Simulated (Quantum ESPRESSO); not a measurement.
BiSb under changes of volume

One of the cells (34.126 Å³/atom); the others are scaled copies at fixed shape and fractional positions:

```xyz
2
Lattice="2.2263 1.2854 3.9751 -2.2263 1.2854 3.9751 0.0000 -2.5707 3.9751" Properties=species:S:1:pos:R:3 pbc="T T T"
Bi    0.0000    0.0000    2.7663
Sb    0.0000    0.0000    9.1591
```

The cell comes from a database or a generator and needn't be the stable form of this composition.

- Program: Quantum ESPRESSO 7.5
- Functional: PBE
- Potentials or basis: SSSP 1.3 efficiency PBE
- Cutoff: 748 eV
- Density cutoff: 5987 eV
- k mesh: 7 × 7 × 7
- Occupations: fermi-dirac, width 0.05 eV
- Spin: no spin polarisation

```csv
volume (Å³/atom),energy over the lowest point (meV/atom),pressure (GPa),gap on the mesh (eV),largest force (eV/Å)
32.078,31.74,4.2,0.31,0.478
32.761,?,?,?,?
33.443,6.37,1.7,0.30,0.241
34.126,1.07,0.7,0.29,0.134
34.808,0.00,-0.3,0.28,0.034
35.491,2.73,-1.1,0.28,0.059
36.173,8.85,-1.9,0.27,0.146
```

Task: What does the run at 32.761 Å³/atom give?

Result: Energy over the lowest point 16.41 meV/atom; pressure 2.9 GPa; gap on the mesh 0.30 eV; largest force 0.355 eV/Å.

Worked out: A Birch-Murnaghan fit of order 3 (a polynomial in V^(-2/3)) to the other rows has its minimum at 34.65 Å³/atom with B0 = V·E''(V) = 46 GPa and B' = 4.6 at fixed shape and positions, which overstates the stiffness. It gives 16.40 meV/atom at 32.761 Å³/atom, against the run's 16.41, and -dE/dV = 3.0 GPa, against 2.9. 

Energies are extrapolated to zero smearing.

Caveats: spin-orbit coupling is left out, which as a rule narrows the gap of such compounds by several tenths of an eV; an odd mesh through Γ misses points on the zone boundary, where band edges often lie.

Cost: 7 timed runs behind this (PBE single point; inputs of 2 atoms) took 74 to 86 s of wall time each (median 83 s), on one thread of Arm Neoverse V1. Launch command: `OMP_NUM_THREADS=1 pw.x -in pw.in > pw.out`. The hosts were shared, so the times are rough.
